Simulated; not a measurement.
**C₂H₆SSi: one molecule under many settings**

Aim: run C₂H₆SSi under a spread of inputs, and see what each costs and gives.

Program: an electronic-structure code, Gaussian basis. Level of theory: the settings change from run to run. These are calculated values, not measurements.

## (1) The geometry

An earlier PBE0-D4 in a triple-zeta def2 set relaxation fixed the geometry.

SMILES `C=C[SiH2]S`, 10 atoms, charge 0, spin multiplicity 1.

Atoms are counted from 1 here; the program's logs count them from 0.

Bond lengths: C1–C2 1.331 Å, C1–H5 1.087 Å, C1–H6 1.087 Å, C2–Si3 1.854 Å, C2–H7 1.088 Å, Si3–S4 2.141 Å, Si3–H8 1.487 Å, Si3–H9 1.485 Å, S4–H10 1.344 Å. Angles: C2–C1–H5 121.6°, C2–C1–H6 122.3°, H5–C1–H6 116.1°, C1–C2–Si3 122.0°, C1–C2–H7 118.8°, Si3–C2–H7 119.2°, C2–Si3–S4 112.0°, C2–Si3–H8 107.7°, C2–Si3–H9 112.2°, S4–Si3–H8 111.7°, S4–Si3–H9 103.1°, H8–Si3–H9 110.1°, Si3–S4–H10 94.5°.

Coordinates:

```xyz
10

C    -1.4274    0.9404   -0.3496
C    -0.3769    0.6923    0.4287
Si    0.4931   -0.9448    0.4132
S     2.5544   -0.7525   -0.1313
H    -1.8276    0.1873   -1.0234
H    -1.9358    1.9006   -0.3499
H    -0.0096    1.4819    1.0816
H    -0.2408   -1.8388   -0.5212
H     0.5568   -1.5590    1.7637
H     2.2967   -0.1585   -1.3089
```

## (2) B3LYP/aug-cc-pVDZ

Options: coordinates scaled by 1.25, high accuracy, the search for lower states set to off.

Input file in.yaml:

```yaml
crystal:
  periodic: [false, false, false]
  atoms:
    - {symbol: C, position_ang: [-1.784279, 1.175452, -0.436941]}
    - {symbol: C, position_ang: [-0.471101, 0.865315, 0.535830]}
    - {symbol: Si, position_ang: [0.616408, -1.180973, 0.516443]}
    - {symbol: S, position_ang: [3.192993, -0.940637, -0.164112]}
    - {symbol: H, position_ang: [-2.284559, 0.234116, -1.279199]}
    - {symbol: H, position_ang: [-2.419766, 2.375800, -0.437314]}
    - {symbol: H, position_ang: [-0.012022, 1.852397, 1.351970]}
    - {symbol: H, position_ang: [-0.300991, -2.298438, -0.651459]}
    - {symbol: H, position_ang: [0.696019, -1.948736, 2.204578]}
    - {symbol: H, position_ang: [2.870923, -0.198171, -1.636170]}
basis:
  gaussian: {orbitals: aug-cc-pVDZ}
hamiltonian: {xc: {name: B3LYP}}
accuracy: high
scf: {lower_state_search: off}
```

Command:

```
> dft run in.yaml --threads 2 --pin off --events-out ev --progress --plain --max-ram 4352MiB
```

The program printed:

```text
Functional definition: B3LYP
  name "B3LYP"
  cite "Stephens, Devlin, Chabalowski & Frisch, J. Phys. Chem. 98, 11623 (1994) doi:10.1021/j100096a001"
  cite "Becke, Phys. Rev. A 38, 3098 (1988) doi:10.1103/PhysRevA.38.3098"
  cite "Lee, Yang & Parr, Phys. Rev. B 37, 785 (1988) doi:10.1103/PhysRevB.37.785"
  cite "Vosko, Wilk & Nusair, Can. J. Phys. 58, 1200 (1980) doi:10.1139/p80-159"
  parameter a0 = 0.2
  parameter ax = 0.72
  parameter ac = 0.81
  exchange = (1 - a0 - ax)*slater_x + ax*b88_x + a0*exact_x
  correlation = (1 - ac)*vwn_rpa_c + ac*lyp_c
these checks for a lower state are left out or cut short: stability, starts, cluster_reference, orbital_swaps, neighbouring_geometries, increment
3177 factors; integrals over basis functions are off by at most 4.0e-9 eV
mean field evaluation 1: about -20872.6844 eV, gradient 4.1e1 eV
mean field evaluation 2: about -20846.9324 eV, gradient 8.8e1 eV
mean field evaluation 4: about -20877.5412 eV, gradient 1.0e1 eV
mean field evaluation 8: about -20877.9112 eV, gradient 7.1e-1 eV
mean field evaluation 16: about -20877.9576 eV, gradient 2.3e-4 eV
mean field -20877.95759558 eV, -767.2507900494 hartree, gradient 8.1e-8 eV, S^2 0.000000; 0 other end points of the search recorded, 0 dependent functions left out
reference -20877.95765079 eV, -767.2507920784 hartree; 24, 24 occupied and 130, 130 virtual orbitals, 3177 factors
Total energy: -20877.95765079 eV, -767.2507920784 hartree
Checks for a lower state left out: stability, starts, cluster_reference, orbital_swaps, neighbouring_geometries, increment
```

It took 10 s on 2 threads of Arm Neoverse V1, shared host; peak memory 0.67 GiB.

## (3) wPBEh/aug-pcseg-2

Options: atoms shaken by 0.08 Å, density fitting with cc-pVTZ-jkfit, high accuracy.

Input file in.yaml:

```yaml
crystal:
  periodic: [false, false, false]
  atoms:
    - {symbol: C, position_ang: [-1.384266, 0.971622, -0.375463]}
    - {symbol: C, position_ang: [-0.258953, 0.535151, 0.465724]}
    - {symbol: Si, position_ang: [0.317171, -0.877155, 0.396652]}
    - {symbol: S, position_ang: [2.617285, -0.681988, -0.140917]}
    - {symbol: H, position_ang: [-1.608699, 0.180428, -0.922699]}
    - {symbol: H, position_ang: [-1.924457, 1.932090, -0.347923]}
    - {symbol: H, position_ang: [-0.153320, 1.435090, 1.042669]}
    - {symbol: H, position_ang: [-0.282653, -1.877780, -0.542729]}
    - {symbol: H, position_ang: [0.644203, -1.587178, 1.850571]}
    - {symbol: H, position_ang: [2.359037, -0.168347, -1.326451]}
basis:
  gaussian: {orbitals: aug-pcseg-2, fitting: {mean_field: cc-pVTZ-jkfit}}
hamiltonian: {xc: {name: wPBEh}}
accuracy: high
output: {forces: true}
```

Launched as before.

The program printed, shortened:

```text
Functional definition: wPBEh
  name "wPBEh"
  cite "Heyd, Scuseria & Ernzerhof, J. Chem. Phys. 118, 8207 (2003) doi:10.1063/1.1564060"
  cite "Krukau, Vydrov, Izmaylov & Scuseria, J. Chem. Phys. 125, 224106 (2006) doi:10.1063/1.2404663"
  cite "Heyd & Scuseria, J. Chem. Phys. 120, 7274 (2004) doi:10.1063/1.1668634"
  cite "Ernzerhof & Perdew, J. Chem. Phys. 109, 3313 (1998) doi:10.1063/1.476928"
  cite "Perdew, Burke & Ernzerhof, Phys. Rev. Lett. 77, 3865 (1996) doi:10.1103/PhysRevLett.77.3865"
  parent pbe
[...]
580 factors; integrals over basis functions are off by at most 9.1e-1 eV
580 factors; integrals over basis functions are off by at most 1.6e-5 eV
[...]
mean field -20874.72908966 eV, -767.1321446453 hartree, gradient 4.5e-8 eV, S^2 0.000000; 0 other end points of the search recorded, 0 dependent functions left out
[...]
Atom 0 at    -1.384266     0.971622    -0.375463 Å, force     4.542719     0.339881     4.615369 eV/Å
Atom 1 at    -0.258953     0.535151     0.465724 Å, force    -9.738415    14.955265    -2.044717 eV/Å
Atom 2 at     0.317171    -0.877155     0.396652 Å, force     7.967737   -12.590639     1.184356 eV/Å
Atom 3 at     2.617285    -0.681988    -0.140917 Å, force    -1.605921    -0.475765     0.856946 eV/Å
Atom 4 at    -1.608699     0.180428    -0.922699 Å, force    -2.198408    -2.751234    -3.335248 eV/Å
Atom 5 at    -1.924457     1.932090    -0.347923 Å, force     0.596143    -0.686433     0.010805 eV/Å
Atom 6 at    -0.153320     1.435090     1.042669 Å, force     1.340840    -0.326695     0.994027 eV/Å
Atom 7 at    -0.282653    -1.877780    -0.542729 Å, force    -0.130296     0.398613     0.134158 eV/Å
Atom 8 at     0.644203    -1.587178     1.850571 Å, force    -0.719704     0.816799    -1.727000 eV/Å
Atom 9 at     2.359037    -0.168347    -1.326451 Å, force    -0.054694     0.320208    -0.688697 eV/Å
Dipole moment:    -0.749701     0.390562    -0.145105 e Å
```

It took 23 s on 2 threads of Arm Neoverse V1, shared host; peak memory 1 GiB.

Largest force 17.963 eV/Å, dipole 4.12 D.

## (4) PBE/def2-mTZVP

Options: unrestricted orbitals, relativity set to none.

Input file in.yaml:

```yaml
crystal:
  periodic: [false, false, false]
  atoms:
    - {symbol: C, position_ang: [-1.427423, 0.940361, -0.349553]}
    - {symbol: C, position_ang: [-0.376880, 0.692252, 0.428664]}
    - {symbol: Si, position_ang: [0.493127, -0.944778, 0.413154]}
    - {symbol: S, position_ang: [2.554395, -0.752510, -0.131290]}
    - {symbol: H, position_ang: [-1.827647, 0.187293, -1.023359]}
    - {symbol: H, position_ang: [-1.935812, 1.900640, -0.349851]}
    - {symbol: H, position_ang: [-0.009617, 1.481918, 1.081576]}
    - {symbol: H, position_ang: [-0.240793, -1.838751, -0.521168]}
    - {symbol: H, position_ang: [0.556816, -1.558989, 1.763662]}
    - {symbol: H, position_ang: [2.296738, -0.158537, -1.308936]}
basis:
  gaussian: {orbitals: def2-mTZVP}
magnetization: {spin_polarized: true, initial_magnetization: 0}
hamiltonian: {xc: {name: PBE}, pseudopotentials: {relativity: none}}
output: {forces: true}
```

The command is unchanged.

The program printed, shortened:

```text
Functional definition: PBE
  name "PBE"
  cite "Perdew, Burke & Ernzerhof, Phys. Rev. Lett. 77, 3865 (1996) doi:10.1103/PhysRevLett.77.3865"
  parent pbe
[...]
1072 factors; their error is unknown
[...]
mean field -20873.70976162 eV, -767.0946850310 hartree, gradient 4.0e-5 eV, S^2 0.000000; 0 other end points of the search recorded, 0 dependent functions left out
[...]
reference -20873.70980442 eV, -767.0946866038 hartree; 24, 24 occupied and 76, 76 virtual orbitals, 1072 factors
Total energy: -20873.70980442 eV, -767.0946866038 hartree
Atom 0 at    -1.427423     0.940361    -0.349553 Å, force    -0.263983     0.073985    -0.186860 eV/Å
Atom 1 at    -0.376880     0.692252     0.428664 Å, force     0.228986    -0.067894     0.187467 eV/Å
Atom 2 at     0.493127    -0.944778     0.413154 Å, force    -0.084880    -0.083153     0.107739 eV/Å
Atom 3 at     2.554395    -0.752510    -0.131290 Å, force     0.484755    -0.208870     0.359550 eV/Å
Atom 4 at    -1.827647     0.187293    -1.023359 Å, force    -0.144540    -0.150379    -0.189261 eV/Å
Atom 5 at    -1.935812     1.900640    -0.349851 Å, force    -0.149676     0.231290    -0.022403 eV/Å
Atom 6 at    -0.009617     1.481918     1.081576 Å, force     0.107404     0.186920     0.177978 eV/Å
Atom 7 at    -0.240793    -1.838751    -0.521168 Å, force    -0.123217    -0.126062    -0.128025 eV/Å
Atom 8 at     0.556816    -1.558989     1.763662 Å, force     0.013841    -0.090216     0.170177 eV/Å
Atom 9 at     2.296738    -0.158537    -1.308936 Å, force    -0.068690     0.234379    -0.476361 eV/Å
Dipole moment:    -0.315580     0.212321    -0.137245 e Å
```

It took 3 s on 2 threads of Arm Neoverse V1, shared host.

Largest force 0.639 eV/Å, dipole 1.94 D, ⟨S²⟩ 0.000.

## (5) revPBE0/aug-pcseg-2

This run has a grid of angular degree 47, D4 dispersion, relativity set to scalar, high accuracy.

in.yaml, as its differences from that of step 4:

```diff
@@ -14,5 +14,5 @@
 basis:
-  gaussian: {orbitals: def2-mTZVP}
-magnetization: {spin_polarized: true, initial_magnetization: 0}
-hamiltonian: {xc: {name: PBE}, pseudopotentials: {relativity: none}}
+  gaussian: {orbitals: aug-pcseg-2, final_grid: {core_spheres: 20, valence_spheres: 16, degree: 47}}
+hamiltonian: {xc: {name: revPBE0}, dispersion: d4, pseudopotentials: {relativity: scalar}}
+accuracy: high
 output: {forces: true}
```

Launched as before.

The program printed, shortened:

```text
Functional definition: revPBE0
  name "revPBE0"
  cite "Zhang & Yang, Phys. Rev. Lett. 80, 890 (1998) doi:10.1103/PhysRevLett.80.890"
  cite "Adamo & Barone, J. Chem. Phys. 110, 6158 (1999) doi:10.1063/1.478522"
  cite "Perdew, Burke & Ernzerhof, Phys. Rev. Lett. 77, 3865 (1996) doi:10.1103/PhysRevLett.77.3865"
[...]
4988 factors; integrals over basis functions are off by at most 3.6e-9 eV
[...]
mean field -20924.92552924 eV, -768.9768297758 hartree, gradient 1.3e-8 eV, S^2 0.000000; 0 other end points of the search recorded, 0 dependent functions left out
[...]
reference -20924.92553785 eV, -768.9768300921 hartree; 24, 24 occupied and 306, 306 virtual orbitals, 4988 factors
Total energy: -20925.43938590 eV, -768.9957136596 hartree
Relativity: scalar
Atom 0 at    -1.427423     0.940361    -0.349553 Å, force    -0.101863     0.014660    -0.087218 eV/Å
Atom 1 at    -0.376880     0.692252     0.428664 Å, force     0.093806     0.016007     0.085607 eV/Å
Atom 2 at     0.493127    -0.944778     0.413154 Å, force    -0.070211    -0.045046     0.018809 eV/Å
Atom 3 at     2.554395    -0.752510    -0.131290 Å, force     0.033068     0.033953    -0.063363 eV/Å
Atom 4 at    -1.827647     0.187293    -1.023359 Å, force     0.007271     0.025604     0.017997 eV/Å
Atom 5 at    -1.935812     1.900640    -0.349851 Å, force     0.009472    -0.023206    -0.001083 eV/Å
Atom 6 at    -0.009617     1.481918     1.081576 Å, force    -0.003422    -0.018952    -0.013026 eV/Å
Atom 7 at    -0.240793    -1.838751    -0.521168 Å, force     0.022622     0.010774     0.018105 eV/Å
Atom 8 at     0.556816    -1.558989     1.763662 Å, force    -0.003788     0.008309    -0.018577 eV/Å
Atom 9 at     2.296738    -0.158537    -1.308936 Å, force     0.013046    -0.022103     0.042749 eV/Å
Dipole moment:    -0.295726     0.197289    -0.109274 e Å
```

Wall time 82 s (2 threads of Arm Neoverse V1, shared host); peak memory 3.5 GiB.

Largest force 0.135 eV/Å, dipole 1.79 D.

## (6) wB97M-V/ANO-RCC-VTZP

This run has density fitting with def2-universal-jkfit, a grid of angular degree 11.

in.yaml, as its differences from that of step 5:

```diff
@@ -14,5 +14,3 @@
 basis:
-  gaussian: {orbitals: aug-pcseg-2, final_grid: {core_spheres: 20, valence_spheres: 16, degree: 47}}
-hamiltonian: {xc: {name: revPBE0}, dispersion: d4, pseudopotentials: {relativity: scalar}}
-accuracy: high
-output: {forces: true}
+  gaussian: {orbitals: ANO-RCC-VTZP, fitting: {mean_field: def2-universal-jkfit}, final_grid: {core_spheres: 5, valence_spheres: 4, degree: 11}}
+hamiltonian: {xc: {name: wB97M-V}}
```

Launched as before.

The program printed, shortened:

```text
Functional definition: wB97M-V
  name "wB97M-V"
  cite "Mardirossian & Head-Gordon, J. Chem. Phys. 144, 214110 (2016) doi:10.1063/1.4952647"
  cite "Becke, J. Chem. Phys. 107, 8554 (1997) doi:10.1063/1.475007"
  cite "Vydrov & Van Voorhis, J. Chem. Phys. 133, 244103 (2010) doi:10.1063/1.3521275"
  # Of w^i u^j: cxij and so on, Table III.
[...]
  gx(w, u) = 1 - cx + cx01*u + cx10*w
  gss(w, u) = css00 + css04*u^4 + css10*w + css20*w^2 + css43*w^4*u^3
  gos(w, u) = cos00 + cos10*w + (cos20 + cos21*u)*w^2 + (cos60 + cos61*u)*w^6
[...]
      + integral(e_c_pw_mod_opposite_spin*gos(b97_w_opposite, b97_u_opposite)) + vv10(b, c)
514 factors; integrals over basis functions are off by at most 5.6e-1 eV
514 factors; integrals over basis functions are off by at most 2.5e-4 eV
[...]
mean field -20931.02511817 eV, -769.2009855342 hartree, gradient 7.2e-5 eV, S^2 0.000000; 0 other end points of the search recorded, 0 dependent functions left out
reference -20931.02520903 eV, -769.2009888735 hartree; 24, 24 occupied and 188, 188 virtual orbitals, 514 factors
Total energy: -20931.02520903 eV, -769.2009888735 hartree
Relativity: scalar
```

It took 10 s on 2 threads of Arm Neoverse V1, shared host; peak memory 0.51 GiB.

(Continued in part 2 of 2.)
